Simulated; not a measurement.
# The selenium atom (triplet): from Hartree-Fock to the top rungs, 6-31G, part 2 of 2

Gaussian basis; 6-31G, core rule «outside noble gas», up to 14 orbitals frozen. Earlier steps stand in the parts before.

### 12 CASSCF and MRCISD+Q, 6 electrons in 4 orbitals

in.yaml reads:

```yaml
crystal:
  periodic: [false, false, false]
  atoms:
    - {symbol: Se, position_ang: [0.000000, 0.000000, 0.000000]}
basis:
  gaussian: {orbitals: 6-31G}
magnetization: {spin_polarized: false, initial_magnetization: 2}
correlation: {method: fic_mrcisd_q, electrons: outside_noble_gas, active_space: {window: {electrons: 6, orbitals: 4}, shells: [{species: Se, l: s, shell: 4}, {species: Se, l: p, shell: 4}]}}
```

On the command line:

```
$ dft run in.yaml --threads 1 --pin off --events-out ev --progress --plain --max-ram 2393MiB
```

What it wrote:

```text
Functional definition: HF
  name "HF"
  cite "Fock, Z. Phys. 61, 126 (1930) doi:10.1007/BF01340294"
  parent pbe
  exchange = exact_x
  correlation = 0
245 factors; integrals over basis functions are off by at most 4.7e-8 eV
mean field evaluation 1: about -65292.9988 eV, gradient 3.8e0 eV
mean field evaluation 2: about -65292.9988 eV, gradient 3.8e0 eV
mean field evaluation 4: about -65293.1281 eV, gradient 4.9e-1 eV
mean field evaluation 8: about -65293.1288 eV, gradient 2.2e-5 eV
mean field evaluation 16: about -65293.0677 eV, gradient 3.6e0 eV
mean field evaluation 32: about -65293.0677 eV, gradient 3.6e0 eV
mean field -65293.12880024 eV, -2399.4782261366 hartree, gradient 2.3e-6 eV, S^2 2.000000; 4 other end points of the search recorded, 0 dependent functions left out
reference -65293.12880024 eV, -2399.4782261366 hartree; 18, 16 occupied and 11, 13 virtual orbitals, 245 factors
state -65293.12880024 eV, -2399.4782261366 hartree
contracted CI cycle   1: correlation 0.00000000 eV, 0.0000000000 hartree, residual 7.22e0 eV
contracted CI cycle   2: correlation -0.66102113 eV, -0.0242920785 hartree, residual 1.38e0 eV
contracted CI cycle   3: correlation -0.68406828 eV, -0.0251390455 hartree, residual 2.11e-1 eV
contracted CI cycle   4: correlation -0.68474863 eV, -0.0251640480 hartree, residual 5.08e-2 eV
contracted CI cycle   5: correlation -0.68478616 eV, -0.0251654271 hartree, residual 1.34e-2 eV
contracted CI cycle   6: correlation -0.68478691 eV, -0.0251654546 hartree, residual 3.50e-3 eV
contracted CI cycle   7: correlation -0.68478693 eV, -0.0251654555 hartree, residual 1.03e-3 eV
state -65293.12880024 eV, -2399.4782261366 hartree; corrected -65293.82357866 eV, -2399.5037587727 hartree
Total energy: -65293.82357866 eV, -2399.5037587727 hartree
Checks for a lower state left out: starts, orbital_swaps
```

Wall time 0.51 s (1 thread of Arm Neoverse V2, shared host).

From the report: 2 determinants; active occupations 2.00, 2.00, 1.00, 1.00.

### 13 CASSCF and MRCISD+Q(relaxed), 6 electrons in 4 orbitals

in.yaml reads:

```yaml
crystal:
  periodic: [false, false, false]
  atoms:
    - {symbol: Se, position_ang: [0.000000, 0.000000, 0.000000]}
basis:
  gaussian: {orbitals: 6-31G}
magnetization: {spin_polarized: false, initial_magnetization: 2}
correlation: {method: fic_mrcisd_q_relaxed, electrons: outside_noble_gas, active_space: {window: {electrons: 6, orbitals: 4}, shells: [{species: Se, l: s, shell: 4}, {species: Se, l: p, shell: 4}]}}
```

Launched as before.

What it wrote:

```text
Functional definition: HF
  name "HF"
  cite "Fock, Z. Phys. 61, 126 (1930) doi:10.1007/BF01340294"
  parent pbe
  exchange = exact_x
  correlation = 0
245 factors; integrals over basis functions are off by at most 4.7e-8 eV
mean field evaluation 1: about -65292.9988 eV, gradient 3.8e0 eV
mean field evaluation 2: about -65292.9988 eV, gradient 3.8e0 eV
mean field evaluation 4: about -65293.1281 eV, gradient 4.9e-1 eV
mean field evaluation 8: about -65293.1288 eV, gradient 2.2e-5 eV
mean field evaluation 16: about -65293.0677 eV, gradient 3.6e0 eV
mean field evaluation 32: about -65293.0677 eV, gradient 3.6e0 eV
mean field -65293.12880024 eV, -2399.4782261366 hartree, gradient 2.3e-6 eV, S^2 2.000000; 4 other end points of the search recorded, 0 dependent functions left out
reference -65293.12880024 eV, -2399.4782261366 hartree; 18, 16 occupied and 11, 13 virtual orbitals, 245 factors
state -65293.12880024 eV, -2399.4782261366 hartree
contracted CI cycle   1: correlation 0.00000000 eV, 0.0000000000 hartree, residual 7.22e0 eV
contracted CI cycle   2: correlation -0.66102113 eV, -0.0242920785 hartree, residual 1.38e0 eV
contracted CI cycle   3: correlation -0.68406828 eV, -0.0251390455 hartree, residual 2.11e-1 eV
contracted CI cycle   4: correlation -0.68474863 eV, -0.0251640480 hartree, residual 5.08e-2 eV
contracted CI cycle   5: correlation -0.68478616 eV, -0.0251654271 hartree, residual 1.34e-2 eV
contracted CI cycle   6: correlation -0.68478691 eV, -0.0251654546 hartree, residual 3.50e-3 eV
contracted CI cycle   7: correlation -0.68478693 eV, -0.0251654555 hartree, residual 1.03e-3 eV
state -65293.12880024 eV, -2399.4782261366 hartree; corrected -65293.82357866 eV, -2399.5037587727 hartree
Total energy: -65293.82357866 eV, -2399.5037587727 hartree
Checks for a lower state left out: starts, orbital_swaps
```

Run time: 0.54 s. Hardware: 1 thread of Arm Neoverse V2, shared host.

From the report: 2 determinants; active occupations 2.00, 2.00, 1.00, 1.00.

### 14 CASSCF and NEVPT4(SD), 6 electrons in 4 orbitals

in.yaml reads:

```yaml
crystal:
  periodic: [false, false, false]
  atoms:
    - {symbol: Se, position_ang: [0.000000, 0.000000, 0.000000]}
basis:
  gaussian: {orbitals: 6-31G}
magnetization: {spin_polarized: false, initial_magnetization: 2}
correlation: {method: fic_nevpt4_sd, electrons: outside_noble_gas, active_space: {window: {electrons: 6, orbitals: 4}, shells: [{species: Se, l: s, shell: 4}, {species: Se, l: p, shell: 4}]}}
```

The command is unchanged.

What it wrote:

```text
Functional definition: HF
  name "HF"
  cite "Fock, Z. Phys. 61, 126 (1930) doi:10.1007/BF01340294"
  parent pbe
  exchange = exact_x
  correlation = 0
245 factors; integrals over basis functions are off by at most 4.7e-8 eV
mean field evaluation 1: about -65292.9988 eV, gradient 3.8e0 eV
mean field evaluation 2: about -65292.9988 eV, gradient 3.8e0 eV
mean field evaluation 4: about -65293.1281 eV, gradient 4.9e-1 eV
mean field evaluation 8: about -65293.1288 eV, gradient 2.2e-5 eV
mean field evaluation 16: about -65293.0677 eV, gradient 3.6e0 eV
mean field evaluation 32: about -65293.0677 eV, gradient 3.6e0 eV
mean field -65293.12880024 eV, -2399.4782261366 hartree, gradient 2.3e-6 eV, S^2 2.000000; 4 other end points of the search recorded, 0 dependent functions left out
reference -65293.12880024 eV, -2399.4782261366 hartree; 18, 16 occupied and 11, 13 virtual orbitals, 245 factors
state -65293.12880024 eV, -2399.4782261366 hartree
state -65293.12880024 eV, -2399.4782261366 hartree; corrected -65293.79600363 eV, -2399.5027454089 hartree
Total energy: -65293.79600363 eV, -2399.5027454089 hartree
Checks for a lower state left out: starts, orbital_swaps
```

Run time: 0.51 s. Hardware: 1 thread of Arm Neoverse V2, shared host.

From the report: 2 determinants; active occupations 2.00, 2.00, 1.00, 1.00.

### 15 CASSCF and NEVPT2, 6 electrons in 4 orbitals

in.yaml reads:

```yaml
crystal:
  periodic: [false, false, false]
  atoms:
    - {symbol: Se, position_ang: [0.000000, 0.000000, 0.000000]}
basis:
  gaussian: {orbitals: 6-31G}
magnetization: {spin_polarized: false, initial_magnetization: 2}
correlation: {method: sc_nevpt2, electrons: outside_noble_gas, active_space: {window: {electrons: 6, orbitals: 4}, shells: [{species: Se, l: s, shell: 4}, {species: Se, l: p, shell: 4}]}}
```

Same command.

What it wrote:

```text
Functional definition: HF
  name "HF"
  cite "Fock, Z. Phys. 61, 126 (1930) doi:10.1007/BF01340294"
  parent pbe
  exchange = exact_x
  correlation = 0
245 factors; integrals over basis functions are off by at most 4.7e-8 eV
mean field evaluation 1: about -65292.9988 eV, gradient 3.8e0 eV
mean field evaluation 2: about -65292.9988 eV, gradient 3.8e0 eV
mean field evaluation 4: about -65293.1281 eV, gradient 4.9e-1 eV
mean field evaluation 8: about -65293.1288 eV, gradient 2.2e-5 eV
mean field evaluation 16: about -65293.0677 eV, gradient 3.6e0 eV
mean field evaluation 32: about -65293.0677 eV, gradient 3.6e0 eV
mean field -65293.12880024 eV, -2399.4782261366 hartree, gradient 2.3e-6 eV, S^2 2.000000; 4 other end points of the search recorded, 0 dependent functions left out
reference -65293.12880024 eV, -2399.4782261366 hartree; 18, 16 occupied and 11, 13 virtual orbitals, 245 factors
state -65293.12880024 eV, -2399.4782261366 hartree
state -65293.12880024 eV, -2399.4782261366 hartree; corrected -65293.62381969 eV, -2399.4964177659 hartree
Total energy: -65293.62381969 eV, -2399.4964177659 hartree
Checks for a lower state left out: starts, orbital_swaps
```

Wall time 0.36 s (1 thread of Arm Neoverse V2, shared host).

From the report: 2 determinants; active occupations 2.00, 2.00, 1.00, 1.00.

### 16 Natural occupations

Natural occupations of the CASSCF valence state about the gap (report; correlated orbitals 1 to 4): 2.000, 2.000, 1.000, 1.000. The count of effectively unpaired electrons, Σ n²(2 − n)², is 2.00; a single determinant of this spin has 2.

### 17 Misses and costs

The yardstick is UCCSDTQ, where the cluster series has nearly closed. Rows without a time come out of other runs: HF, MP2 and CCSD of CCSD(T), CCSDT of CCSDT(Q), CASSCF and MRCISD of the multireference runs.

Differences are taken before rounding.

```tsv
method	energy from the lowest RHF (meV)	from UCCSDTQ (meV)	time
RHF	0.0	+699.0	
UHF	-16.6	+682.4	
RMP2	-554.2	+144.7	
UMP2	-558.8	+140.2	
CISD	-685.7	+13.2	0.45 s
RCCSD	-690.1	+8.8	
UCCSD	-691.3	+7.7	
RCCSD(T)	-696.6	+2.4	0.51 s
UCCSD(T)	-697.6	+1.3	0.45 s
BCCD(T)	-696.4	+2.6	0.6 s
RCCSDT	-698.2	+0.8	
UCCSDT	-699.3	-0.3	
CISDTQ	-697.7	+1.2	1.2 s
RCCSDT(Q)	-698.0	+1.0	1.7 s
UCCSDT(Q)	-699.1	-0.1	1.6 s
RCCSDTQ	-697.9	+1.1	5.5 s
UCCSDTQ	-699.0	0	5.5 s
CASSCF valence	0.0	+699.0	
NEVPT2 valence	-495.0	+204.0	0.36 s
NEVPT4(SD) valence	-667.2	+31.8	0.51 s
MRCISD valence	-684.8	+14.2	
MRCISD+Q valence	-694.8	+4.2	0.51 s
MRCISD+Q(relaxed) valence	-694.8	+4.2	0.54 s
```

Among the levels timed on like hardware and quicker than the yardstick, those that no quicker one beats, quickest first: NEVPT2 valence (0.36 s, +204.0 meV); UCCSD(T) (0.45 s, +1.3 meV); CISDTQ (1.2 s, +1.2 meV); UCCSDT(Q) (1.6 s, -0.1 meV). Runs this short are mostly start-up, so their order is noise.

### 18 Outcome

The summary covers parts 1 to 2.

| quantity | value |
| --- | --- |
| UCCSDTQ below the RHF energy | -0.6990 eV |
| RMP2 from UCCSDTQ | +144.7 meV |
| UMP2 from UCCSDTQ | +140.2 meV |
| RCCSD from UCCSDTQ | +8.8 meV |
| RCCSD(T) from UCCSDTQ | +2.4 meV |
| UCCSD(T) from UCCSDTQ | +1.3 meV |
| RCCSDT(Q) from UCCSDTQ | +1.0 meV |
| UCCSDT(Q) from UCCSDTQ | -0.1 meV |
| NEVPT2 valence from UCCSDTQ | +204.0 meV |
| NEVPT4(SD) valence from UCCSDTQ | +31.8 meV |
| MRCISD+Q valence from UCCSDTQ | +4.2 meV |
| levels within 1 kcal/mol (43 meV) | CISD, RCCSD, UCCSD, RCCSD(T), UCCSD(T), BCCD(T), RCCSDT, UCCSDT, CISDTQ, RCCSDT(Q), UCCSDT(Q), RCCSDTQ, NEVPT4(SD) valence, MRCISD valence, MRCISD+Q valence, MRCISD+Q(relaxed) valence |
| T1 diagnostic | 0.008 |
| effectively unpaired electrons | 2.00 |

RCCSD(T) misses by +2.4 meV, 0.3 % of the correlation energy. One determinant dominates. Of the multireference levels listed MRCISD+Q valence comes nearest in total energy (+4.2 meV), which doesn't show that its space is the better one. These misses are within one basis, not against nature; the frozen cores of restricted and unrestricted runs differ, which can shift their rows.
